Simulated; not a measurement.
# Ti: substituted relatives, part 2 of 3

Aim: put other elements on the sites of Ti (Ti → Sc; Ti → Sn), relax each crystal within the symmetry of the start, and see how size, gap and stability follow.

DFT PBEsol, scalar-relativistic, plane waves, PAW.

### 6 The substitution Ti → Sn

The start of Sn: fractional positions of relaxed Ti, cell scaled by 0.908, a guess from tabulated radii.

### 7 A first look at the start (Sn)

input.yaml

```yaml
crystal:
  lattice:
    - [4.1003728504, 0.0, 0.0]
    - [-2.0501864252, 3.5510270534, 0.0]
    - [0.0, 0.0, 2.5416080387]
  atoms:
    - { symbol: Sn, position: [0.0, 0.0, 0.0] }
    - { symbol: Sn, position: [0.3333333333, 0.6666666667, 0.5] }
    - { symbol: Sn, position: [0.6666666667, 0.3333333333, 0.5] }
basis:
  ecutwfc: 420
kpoints:
  mp_grid: { grid: [6, 6, 8] }
hamiltonian:
  xc: pbesol
scf:
  occupations: { method: gaussian, width: 0.1 }
output:
  forces: true
  stress: true
  eigenvalues: true
```

Command:

```bash
$ dft run input.yaml --threads 1 --pin off --max-ram 2560MiB --backend cpu --events-out ev --progress --plain --runs-dir out
```

Log (excerpt; [...] marks lines left out):

```text
Warning: RAYON_NUM_THREADS=1 ignored (pool sized by the plan → 1); use --threads N
[...]
Pseudopotentials: kind: paw
Pseudopotential: Sn, paw, valence charge 14, recommended cutoff 420 eV (normal), Sn.paw
Functional definition: PBEsol
[...]
Crystal: 3 atoms, lattice volume = 37.007 Å³
Basis set: ecut = 420 eV, 705 PW (Γ), exchange–correlation on 60×60×36 points (8 copies of the dense FFT grid, shifted against one another)
[...]
Fermi energy:    28.465859 eV
[...]
--- Forces (eV/Å), atoms counted from 1 ---
  atom   1  Sn     0.00000000     0.00000000     0.00000000
  atom   2  Sn     0.00000000     0.00000000     0.00000000
  atom   3  Sn     0.00000000    -0.00000000     0.00000000
[...]
--- Stress (GPa, compression-positive) ---
      276.030014       0.000000      -0.000000
        0.000000     276.030014       0.000000
       -0.000000       0.000000     235.115548
  P = ⅓ Tr σ = 262.3919 GPa (2623.919 kbar)
--- Band table (eV; the first three rows and the last of 35) ---
[... band rows left out ...]
[...]
```

Wall time 2.7 s (1 thread of Oxide Virtual Turin-like (Zen 5), shared host); peak memory 0.35 GiB.

From the probe: pressure 262.4 GPa, largest force 0.00 eV/Å, gap on this mesh none (metal). With stress or forces this large, a rough relaxation on a coarse mesh goes ahead of the careful one.

### 8 Rough relaxation on the coarse mesh (Sn)

Edit input.yaml of step 7 so:

```diff
@@ -21 +21,6 @@
   eigenvalues: true
+relax:
+  adjacent_minimum: "off"
+  f_tol: 0.05
+  max_steps: 60
+  cell: { stress_tol: 0.5 }
```

Command:

```bash
$ dft run input.yaml --threads 1 --pin off --max-ram 2560MiB --backend cpu --events-out ev --progress --plain --runs-dir out
```

Log:

```text
Warning: RAYON_NUM_THREADS=1 ignored (pool sized by the plan → 1); use --threads N
[... 6 set-up lines as earlier in the session ...]
Crystal: 3 atoms, lattice volume = 37.007 Å³
Basis set: ecut = 420 eV, 705 PW (Γ), exchange–correlation on 60×60×36 points (8 copies of the dense FFT grid, shifted against one another)
Bands: 26, of which v1, the nominal top of the filled ones, is band 21 counted from 1 (20 counted from 0)
[... 1 set-up line as earlier in the session ...]
Space group: P6/mmm (ITA 191), of the structure as read, at distance tolerance 3.3e-5 Å
k-points: 35 of 288
Non-local potential: Sn, projectors of the file, l = 0: 2, l = 1: 2, l = 2: 2, l = 3: 2
[... 1 set-up line as earlier in the session ...]
PAW frozen core: Sn, regenerated for the run's functional, and the local potential with it (the file was generated under x = pbe(κ = 0.804, μ = 0.2195149727645171), c = pbe(β = 0.06672455060314922))
PAW one-centre angular grid: Sn, 590 points (default); XC on 64 Gauss nodes
[... 3 set-up lines as earlier in the session ...]
SCF iter   1: F=—  HF=-17832.621092 eV  |F-HF|=—  |Δ(HF+E_count)|=         —  Δρ=2.76e-2  dr2=1.35e-1  ethr=1.77e-3  ⟨swp⟩=10.5  Hψ=5715  notcnv=0  defer=1
preconditioner: auto → none  [metal: Δε(μ)=0.100 eV  Ē_g=23.727 eV  σ=0.100 eV  W_gap=0.48  n_scr=8 (ndim 8)  ℏωp=39.6 eV  f_vac=0.000  D(μ)=0.95/eV (n_scr^D=6)  sad-step TF]
SCF iter   2: F=—  HF=-17832.601395 eV  |F-HF|=—  |Δ(HF+E_count)|=   1.97e-2  Δρ=1.59e-2  dr2=4.68e-2  ethr=3.21e-4  ⟨swp⟩=1.9  Hψ=1260  notcnv=0  defer=4
SCF iter   3: F=—  HF=-17832.583751 eV  |F-HF|=—  |Δ(HF+E_count)|=   1.76e-2  Δρ=5.77e-4  dr2=1.07e-4  ethr=1.11e-4  ⟨swp⟩=3.1  Hψ=1755  notcnv=0  defer=5
SCF iter   4: F=—  HF=-17832.583918 eV  |F-HF|=—  |Δ(HF+E_count)|=   1.68e-4  Δρ=2.34e-4  dr2=5.27e-5  ethr=2.56e-7  ⟨swp⟩=4.1  Hψ=1824  notcnv=0  defer=5
SCF iter   5: F=—  HF=-17832.583920 eV  |F-HF|=—  |Δ(HF+E_count)|=   2.04e-6  Δρ=8.66e-5  dr2=5.29e-6  ethr=1.25e-7  ⟨swp⟩=2.4  Hψ=1462  notcnv=0  defer=5
SCF iter   6: F=-17832.583919 eV  HF=-17832.583919 eV  |F-HF|=2.07e-10  |Δ(HF+E_count)|=   1.62e-6  Δρ=1.16e-5  dr2=6.28e-8  ethr=2.38e-10  ⟨swp⟩=14.4  Hψ=6666  notcnv=0
SCF 1 converged in 6 iterations: F = -17832.583919 eV  dr2 = 6.28e-8
relax step   1: F+E_penalty+E_count = -17832.58391865 eV  Δ(F+E_penalty+E_count) = +0.000e0 eV  max|allowed force component| = 1.850e-17 eV/Å  Δτ_max = 0.0000 Å  P = +262.392 GPa  Ω = 37.007 Å³  (6 SCF iters, dr2 threshold 1.00e-7 eV, accepted)
Crystal: 3 atoms, lattice volume = 42.408 Å³
Basis set: ecut = 420 eV, 819 PW (Γ), exchange–correlation on 60×60×36 points (8 copies of the dense FFT grid, shifted against one another)
[... 2 set-up lines as earlier in the session ...]
iter 1 solved again at ethr=6.04e-5 eV; its pass at ethr=3.10e-3 eV (dr2=2.54e-2 eV) is discarded
SCF iter   1: F=—  HF=-17839.477222 eV  |F-HF|=—  |Δ(HF+E_count)|=         —  Δρ=8.33e-3  dr2=2.54e-2  ethr=6.04e-5  ⟨swp⟩=1.1  Hψ=6322  notcnv=0
preconditioner: auto → none  [metal: Δε(μ)=0.055 eV  Ē_g=22.962 eV  σ=0.100 eV  W_gap=0.29  n_scr=8 (ndim 8)  ℏωp=37.0 eV  f_vac=0.000  D(μ)=1.02/eV (n_scr^D=6)]
SCF iter   2: F=—  HF=-17839.467381 eV  |F-HF|=—  |Δ(HF+E_count)|=   9.84e-3  Δρ=3.52e-3  dr2=3.03e-3  ethr=6.04e-5  ⟨swp⟩=2.3  Hψ=1664  notcnv=0
SCF iter   3: F=—  HF=-17839.466110 eV  |F-HF|=—  |Δ(HF+E_count)|=   1.27e-3  Δρ=7.21e-4  dr2=2.32e-4  ethr=7.21e-6  ⟨swp⟩=3.0  Hψ=1692  notcnv=0
SCF iter   4: F=—  HF=-17839.466086 eV  |F-HF|=—  |Δ(HF+E_count)|=   2.35e-5  Δρ=1.69e-4  dr2=2.31e-5  ethr=5.53e-7  ⟨swp⟩=2.0  Hψ=1635  notcnv=0
SCF iter   5: F=—  HF=-17839.466081 eV  |F-HF|=—  |Δ(HF+E_count)|=   5.05e-6  Δρ=3.95e-5  dr2=2.85e-7  ethr=7.14e-10  ⟨swp⟩=8.3  Hψ=5587  notcnv=0
SCF iter   6: F=-17839.466083 eV  HF=-17839.466083 eV  |F-HF|=5.46e-11  |Δ(HF+E_count)|=   1.34e-6  Δρ=4.19e-6  dr2=4.83e-9  ethr=6.78e-10  ⟨swp⟩=6.0  Hψ=3574  notcnv=0
SCF 2 converged in 6 iterations: F = -17839.466083 eV  dr2 = 4.83e-9
relax step   2: F+E_penalty+E_count = -17839.46608267 eV  Δ(F+E_penalty+E_count) = -6.882e0 eV  max|allowed force component| = 5.089e-17 eV/Å  Δτ_max = 0.0000 Å  P = +155.244 GPa  Ω = 42.408 Å³  energy of the carried Pulay correction = -1.469e-2 eV  (6 SCF iters, dr2 threshold 3.00e-7 eV, accepted)
Crystal: 3 atoms, lattice volume = 48.288 Å³
Basis set: ecut = 420 eV, 939 PW (Γ), exchange–correlation on 60×60×36 points (8 copies of the dense FFT grid, shifted against one another)
iter 1 solved again at ethr=4.02e-5 eV; its pass at ethr=3.10e-3 eV (dr2=1.69e-2 eV) is discarded
SCF iter   1: F=—  HF=-17843.873889 eV  |F-HF|=—  |Δ(HF+E_count)|=         —  Δρ=6.42e-3  dr2=1.72e-2  ethr=4.02e-5  ⟨swp⟩=1.1  Hψ=6105  notcnv=0
preconditioner: auto → none  [metal: Δε(μ)=0.063 eV  Ē_g=22.078 eV  σ=0.100 eV  W_gap=0.32  n_scr=8 (ndim 8)  ℏωp=34.6 eV  f_vac=0.000  D(μ)=1.49/eV (n_scr^D=8)]
SCF iter   2: F=—  HF=-17843.868193 eV  |F-HF|=—  |Δ(HF+E_count)|=   5.70e-3  Δρ=2.86e-3  dr2=2.14e-3  ethr=4.02e-5  ⟨swp⟩=2.4  Hψ=1667  notcnv=0
SCF iter   3: F=—  HF=-17843.867632 eV  |F-HF|=—  |Δ(HF+E_count)|=   5.61e-4  Δρ=5.37e-4  dr2=1.07e-4  ethr=5.09e-6  ⟨swp⟩=2.7  Hψ=1649  notcnv=0
SCF iter   4: F=—  HF=-17843.867628 eV  |F-HF|=—  |Δ(HF+E_count)|=   3.99e-6  Δρ=1.03e-4  dr2=1.09e-5  ethr=2.55e-7  ⟨swp⟩=2.0  Hψ=1648  notcnv=0
SCF iter   5: F=—  HF=-17843.867625 eV  |F-HF|=—  |Δ(HF+E_count)|=   2.83e-6  Δρ=2.84e-5  dr2=2.91e-7  ethr=7.14e-10  ⟨swp⟩=6.1  Hψ=5203  notcnv=0
SCF iter   6: F=-17843.867626 eV  HF=-17843.867626 eV  |F-HF|=3.07e-9  |Δ(HF+E_count)|=   4.83e-7  Δρ=3.02e-6  dr2=2.61e-9  ethr=6.93e-10  ⟨swp⟩=5.2  Hψ=3357  notcnv=0
SCF 3 converged in 6 iterations: F = -17843.867626 eV  dr2 = 2.61e-9
relax step   3: F+E_penalty+E_count = -17843.86762558 eV  Δ(F+E_penalty+E_count) = -4.402e0 eV  max|allowed force component| = 1.850e-17 eV/Å  Δτ_max = 0.0000 Å  P = +90.119 GPa  Ω = 48.288 Å³  energy of the carried Pulay correction = -2.859e-2 eV  (6 SCF iters, dr2 threshold 3.00e-7 eV, accepted)
[... from here on, the SCF cycles and remarks between the steps are left out ...]
relax step   4: F+E_penalty+E_count = -17846.59212587 eV  Δ(F+E_penalty+E_count) = -2.725e0 eV  max|allowed force component| = 2.236e-17 eV/Å  Δτ_max = 0.0000 Å  P = +49.106 GPa  Ω = 54.702 Å³  energy of the carried Pulay correction = -4.177e-2 eV  (5 SCF iters, dr2 threshold 3.00e-7 eV, accepted)
relax step   5: F+E_penalty+E_count = -17848.08479602 eV  Δ(F+E_penalty+E_count) = -1.493e0 eV  max|allowed force component| = 3.855e-18 eV/Å  Δτ_max = 0.0000 Å  P = +22.065 GPa  Ω = 61.605 Å³  energy of the carried Pulay correction = -5.411e-2 eV  (5 SCF iters, dr2 threshold 3.00e-7 eV, accepted)
relax step   6: F+E_penalty+E_count = -17848.60208139 eV  Δ(F+E_penalty+E_count) = -5.173e-1 eV  max|allowed force component| = 9.252e-18 eV/Å  Δτ_max = 0.0000 Å  P = +1.632 GPa  Ω = 69.017 Å³  energy of the carried Pulay correction = -6.566e-2 eV  (5 SCF iters, dr2 threshold 3.00e-7 eV, accepted)
relax step   7: F+E_penalty+E_count = -17848.60700718 eV  Δ(F+E_penalty+E_count) = -4.926e-3 eV  max|allowed force component| = 2.082e-17 eV/Å  Δτ_max = 0.0000 Å  P = +0.056 GPa  Ω = 69.692 Å³  energy of the carried Pulay correction = -6.661e-2 eV  (4 SCF iters, dr2 threshold 3.00e-7 eV, accepted)
relax step   8: F+E_penalty+E_count = -17848.60758963 eV  Δ(F+E_penalty+E_count) = -5.824e-4 eV  max|allowed force component| = 1.484e-17 eV/Å  Δτ_max = 0.0000 Å  P = -0.042 GPa  Ω = 69.755 Å³  energy of the carried Pulay correction = -6.669e-2 eV  (3 SCF iters, dr2 threshold 3.00e-7 eV, accepted)
relax step   9: F+E_penalty+E_count = -17849.05864829 eV  Δ(F+E_penalty+E_count) = -4.511e-1 eV  max|allowed force component| = 1.407e-17 eV/Å  Δτ_max = 0.0000 Å  P = +9.414 GPa  Ω = 69.755 Å³  stress off target by 1.03e1 GPa  SCF on the basis re-selected at this cell (its energy is not comparable with the rows above)  (6 SCF iters)
relax step  10: F+E_penalty+E_count = -17849.23327301 eV  Δ(F+E_penalty+E_count) = -1.746e-1 eV  max|allowed force component| = 3.547e-17 eV/Å  Δτ_max = 0.0000 Å  P = +4.528 GPa  Ω = 73.783 Å³  energy of the carried Pulay correction = -1.339e-3 eV  (4 SCF iters, dr2 threshold 3.00e-7 eV, accepted)
relax step  11: F+E_penalty+E_count = -17849.29000321 eV  Δ(F+E_penalty+E_count) = -5.673e-2 eV  max|allowed force component| = 4.896e-17 eV/Å  Δτ_max = 0.0000 Å  P = -1.446 GPa  Ω = 81.205 Å³  energy of the carried Pulay correction = -4.125e-3 eV  (5 SCF iters, dr2 threshold 3.00e-7 eV, accepted)
relax step  12: F+E_penalty+E_count = -17849.30175719 eV  Δ(F+E_penalty+E_count) = -1.175e-2 eV  max|allowed force component| = 2.737e-17 eV/Å  Δτ_max = 0.0000 Å  P = -0.185 GPa  Ω = 79.261 Å³  energy of the carried Pulay correction = -3.356e-3 eV  (4 SCF iters, dr2 threshold 3.00e-7 eV, accepted)
iter 1 solved again at ethr=4.78e-7 eV; its pass at ethr=3.10e-3 eV (dr2=2.01e-4 eV) is discarded
SCF iter   1: F=—  HF=-17849.303940 eV  |F-HF|=—  |Δ(HF+E_count)|=         —  Δρ=1.25e-4  dr2=2.16e-6  ethr=4.78e-7  ⟨swp⟩=2.9  Hψ=6188  notcnv=0
preconditioner: auto → Kerker (q_TF=auto, 2.454 Å⁻¹)  [metal: Δε(μ)=0.087 eV  Ē_g=19.563 eV  σ=0.100 eV  W_gap=0.44  n_scr=26 (ndim 8)  ℏωp=27.0 eV  f_vac=0.000  D(μ)=1.24/eV (n_scr^D=6)]
SCF iter   2: F=—  HF=-17849.303939 eV  |F-HF|=—  |Δ(HF+E_count)|=   1.44e-6  Δρ=6.10e-5  dr2=5.44e-7  ethr=5.14e-9  ⟨swp⟩=2.0  Hψ=1581  notcnv=0
SCF iter   3: F=—  HF=-17849.303939 eV  |F-HF|=—  |Δ(HF+E_count)|=   5.41e-7  Δρ=1.60e-5  dr2=8.19e-8  ethr=1.30e-9  ⟨swp⟩=2.9  Hψ=1664  notcnv=0
SCF iter   4: F=-17849.303939 eV  HF=-17849.303939 eV  |F-HF|=3.97e-10  |Δ(HF+E_count)|=   1.60e-8  Δρ=1.70e-6  dr2=2.01e-9  ethr=7.14e-12  ⟨swp⟩=4.1  Hψ=3882  notcnv=0
SCF 13 converged in 4 iterations: F = -17849.303939 eV  dr2 = 2.01e-9
relax step  13: F+E_penalty+E_count = -17849.30393923 eV  Δ(F+E_penalty+E_count) = -2.182e-3 eV  max|allowed force component| = 2.891e-17 eV/Å  Δτ_max = 0.0000 Å  P = -0.222 GPa  Ω = 79.261 Å³  stress off target by 3.16e-1 GPa  SCF on the basis re-selected at this cell (its energy is not comparable with the rows above)  (4 SCF iters)
basis re-selected at this cell: Δ(F+E_penalty+E_count) = -2.182e-3 eV, ΔP = -0.037 GPa vs the last step (what re-selecting the basis moved, of the pressure what is left beyond the Pulay correction that the steps carried, after the strain that the cell walked since its last selection, with what the two solves' SCF thresholds leave and, on support functions, any second-order correction that the steps lacked; it is no measure of the basis error at this ecutwfc). This SCF's stress stands 3.16e-1 GPa from its target on what of the cell is left free (relax.cell.stress_tol is 5.00e-1 GPa) and its largest allowed force component is 2.89e-17 eV/Å (relax.f_tol is 5.00e-2 eV/Å): within both
SCF converged after 4 iterations
Free energy (F): -17849.303939 eV
Harris-Foulkes:  -17849.303939 eV  (|F-HF|=3.97e-10)
Internal energy: -17849.297722 eV  (E = F + TS)
E sigma→0 (E₀):  -17849.300831 eV
Entropy (-TS):   -0.006217 eV (-2.072 meV/atom)
Fermi energy:    11.111211 eV
--- Per-component energies (eV) ---
  E_band       = -230.681330
  E_kinetic    = 560.422217
  E_local      = -2428.000663  (includes V_loc(G=0)·N_el)
  E_nonlocal   = -92.480959
  E_hartree    = 1539.599167
  E_xc         = -1139.444490
  E_vxc        = -292.531205  (∫ρ·V_xc dr)
  E_paw        = -12191.102505  (= ΣΔE_a)
  E_vpaw       = -1057.287199  (= ΣTr[D̂ρ^β])
  E_aug_tail   = -0.000001  (compensation charges beyond the density's cutoff)
  E_ewald      = -4099.145006
  E_core_change = 0.854519  (= ΣΔE_core)
  E_smearing   = -0.006217  (= −TS)
  E_closure    = -0.000000  (closes the sum)
  Σ components = -17849.303939   (vs F -17849.303939, Δ=0.00e0)
--- Forces (eV/Å), atoms counted from 1 ---
  atom   1  Sn     0.00000000    -0.00000000     0.00000000
  atom   2  Sn    -0.00000000    -0.00000000     0.00000000
  atom   3  Sn     0.00000000     0.00000000     0.00000000
  max |Σ_I F_I| component: 4.63e-18 eV/Å
--- Stress (GPa, compression-positive) ---
       -0.316256      -0.000000      -0.000000
        0.000000      -0.316256      -0.000000
       -0.000000      -0.000000      -0.032158
  P = ⅓ Tr σ = -0.2216 GPa (-2.216 kbar)
--- Band table (eV; the first three rows and the last of 35) ---
  k-point 0: bands = ["-10.5026", "-10.4173", "-10.3792", "-10.3792", "-10.3230", "-10.3230", "-10.3091", "-10.2813", "-10.2813", "-10.2107", "-10.2107", "-10.1937", "-10.1937", "-10.1390", "-10.1390", "-0.2098", "5.3516", "5.6252", "8.3803", "8.3803", "8.4895", "8.4895", "14.7455", "18.3030", "19.1171", "19.1171"]
  k-point 1: bands = ["-10.4650", "-10.3835", "-10.3829", "-10.3829", "-10.3412", "-10.3412", "-10.2812", "-10.2812", "-10.2710", "-10.2182", "-10.2182", "-10.1882", "-10.1882", "-10.1496", "-10.1496", "0.0335", "5.5356", "5.8529", "8.6053", "8.6053", "8.7474", "8.7474", "12.5215", "17.8188", "17.9164", "18.7338"]
  k-point 2: bands = ["-10.3952", "-10.3952", "-10.3806", "-10.3806", "-10.3733", "-10.3023", "-10.2802", "-10.2802", "-10.2336", "-10.2336", "-10.1919", "-10.1919", "-10.1786", "-10.1624", "-10.1624", "0.7640", "5.9820", "6.5431", "9.2408", "9.2408", "9.5071", "9.5071", "9.7103", "14.7744", "14.8671", "16.8932"]
  k-point 34: bands = ["-10.4124", "-10.4124", "-10.3743", "-10.3743", "-10.3530", "-10.3430", "-10.2626", "-10.2626", "-10.2589", "-10.2589", "-10.2177", "-10.2161", "-10.0993", "-10.0738", "-10.0738", "5.1809", "5.1809", "5.5800", "6.8279", "7.6026", "7.6026", "12.4957", "13.7249", "13.7249", "13.7785", "13.7785"]
--- Relaxed structure (11 steps of the walk, 11 accepted, 2 SCFs on fresh bases) ---
  F+E_penalty+E_count = -17849.30393923 eV   max|allowed force component| = 2.891e-17 eV/Å   (the final SCF, on the basis selected at the relaxed cell)
  cell:  # Å, volume = 79.2607 Å³
    - [5.372145917457109, 4.107560371549271e-33, 1.5798309121343354e-34]
    - [-2.6860729587285546, 4.6524148373547165, -2.1580891596594433e-34]
    - [9.792550805947154e-35, -9.792550805947154e-35, 3.171260405149866]
  atoms:
    - { symbol: Sn, position: [-4.171217715083677e-34, -1.5130838887192828e-34, 2.0590230357872116e-84] }
    - { symbol: Sn, position: [0.3333333333333333, 0.6666666666666666, 0.5000000000000001] }
    - { symbol: Sn, position: [0.6666666666666666, 0.3333333333333333, 0.5000000000000001] }
```

Wall time 30 s (1 thread of Oxide Virtual Turin-like (Zen 5), shared host); peak memory 0.41 GiB.

Relaxation path:

| step | energy from step 1 (eV/cell) | largest force component (eV/Å) | pressure (GPa) | volume (Å³) |
| --- | --- | --- | --- | --- |
| 1 | 0.0000 | 0.0000 | 262.39 | 37.01 |
| 2 | -6.8822 | 0.0000 | 155.24 | 42.41 |
| 3 | -11.2837 | 0.0000 | 90.12 | 48.29 |
| 4 | -14.0082 | 0.0000 | 49.11 | 54.70 |
| 5 | -15.5009 | 0.0000 | 22.07 | 61.61 |
| 6 | -16.0182 | 0.0000 | 1.63 | 69.02 |
| 7 | -16.0231 | 0.0000 | 0.06 | 69.69 |
| 8 | -16.0237 | 0.0000 | -0.04 | 69.75 |
| 9 | -16.4747 | 0.0000 | 9.41 | 69.75 |
| 10 | -16.6494 | 0.0000 | 4.53 | 73.78 |
| 11 | -16.7061 | 0.0000 | -1.45 | 81.20 |
| 12 | -16.7178 | 0.0000 | -0.18 | 79.26 |
| 13 | -16.7200 | 0.0000 | -0.22 | 79.26 |

Step 1 is the start. Steps 9, 13 each repeat the geometry before them on a plane-wave basis chosen anew, so the energy can jump there without any move.

|  | before | after | change |
| --- | --- | --- | --- |
| a (Å) | 4.100 | 5.372 | +31.0 % |
| b (Å) | 4.100 | 5.372 | +31.0 % |
| c (Å) | 2.542 | 3.171 | +24.8 % |
| volume (Å³/atom) | 12.34 | 26.42 | +114.2 % |
| shortest distance (Å) | 2.367 | 3.102 | +31.0 % |
| space group (0.01 Å) | P6/mmm | P6/mmm | same |

Forces and stress were held to the start's 24 operations: a distortion of lower symmetry was not tested.

(Part 2 of 3 ends here.)
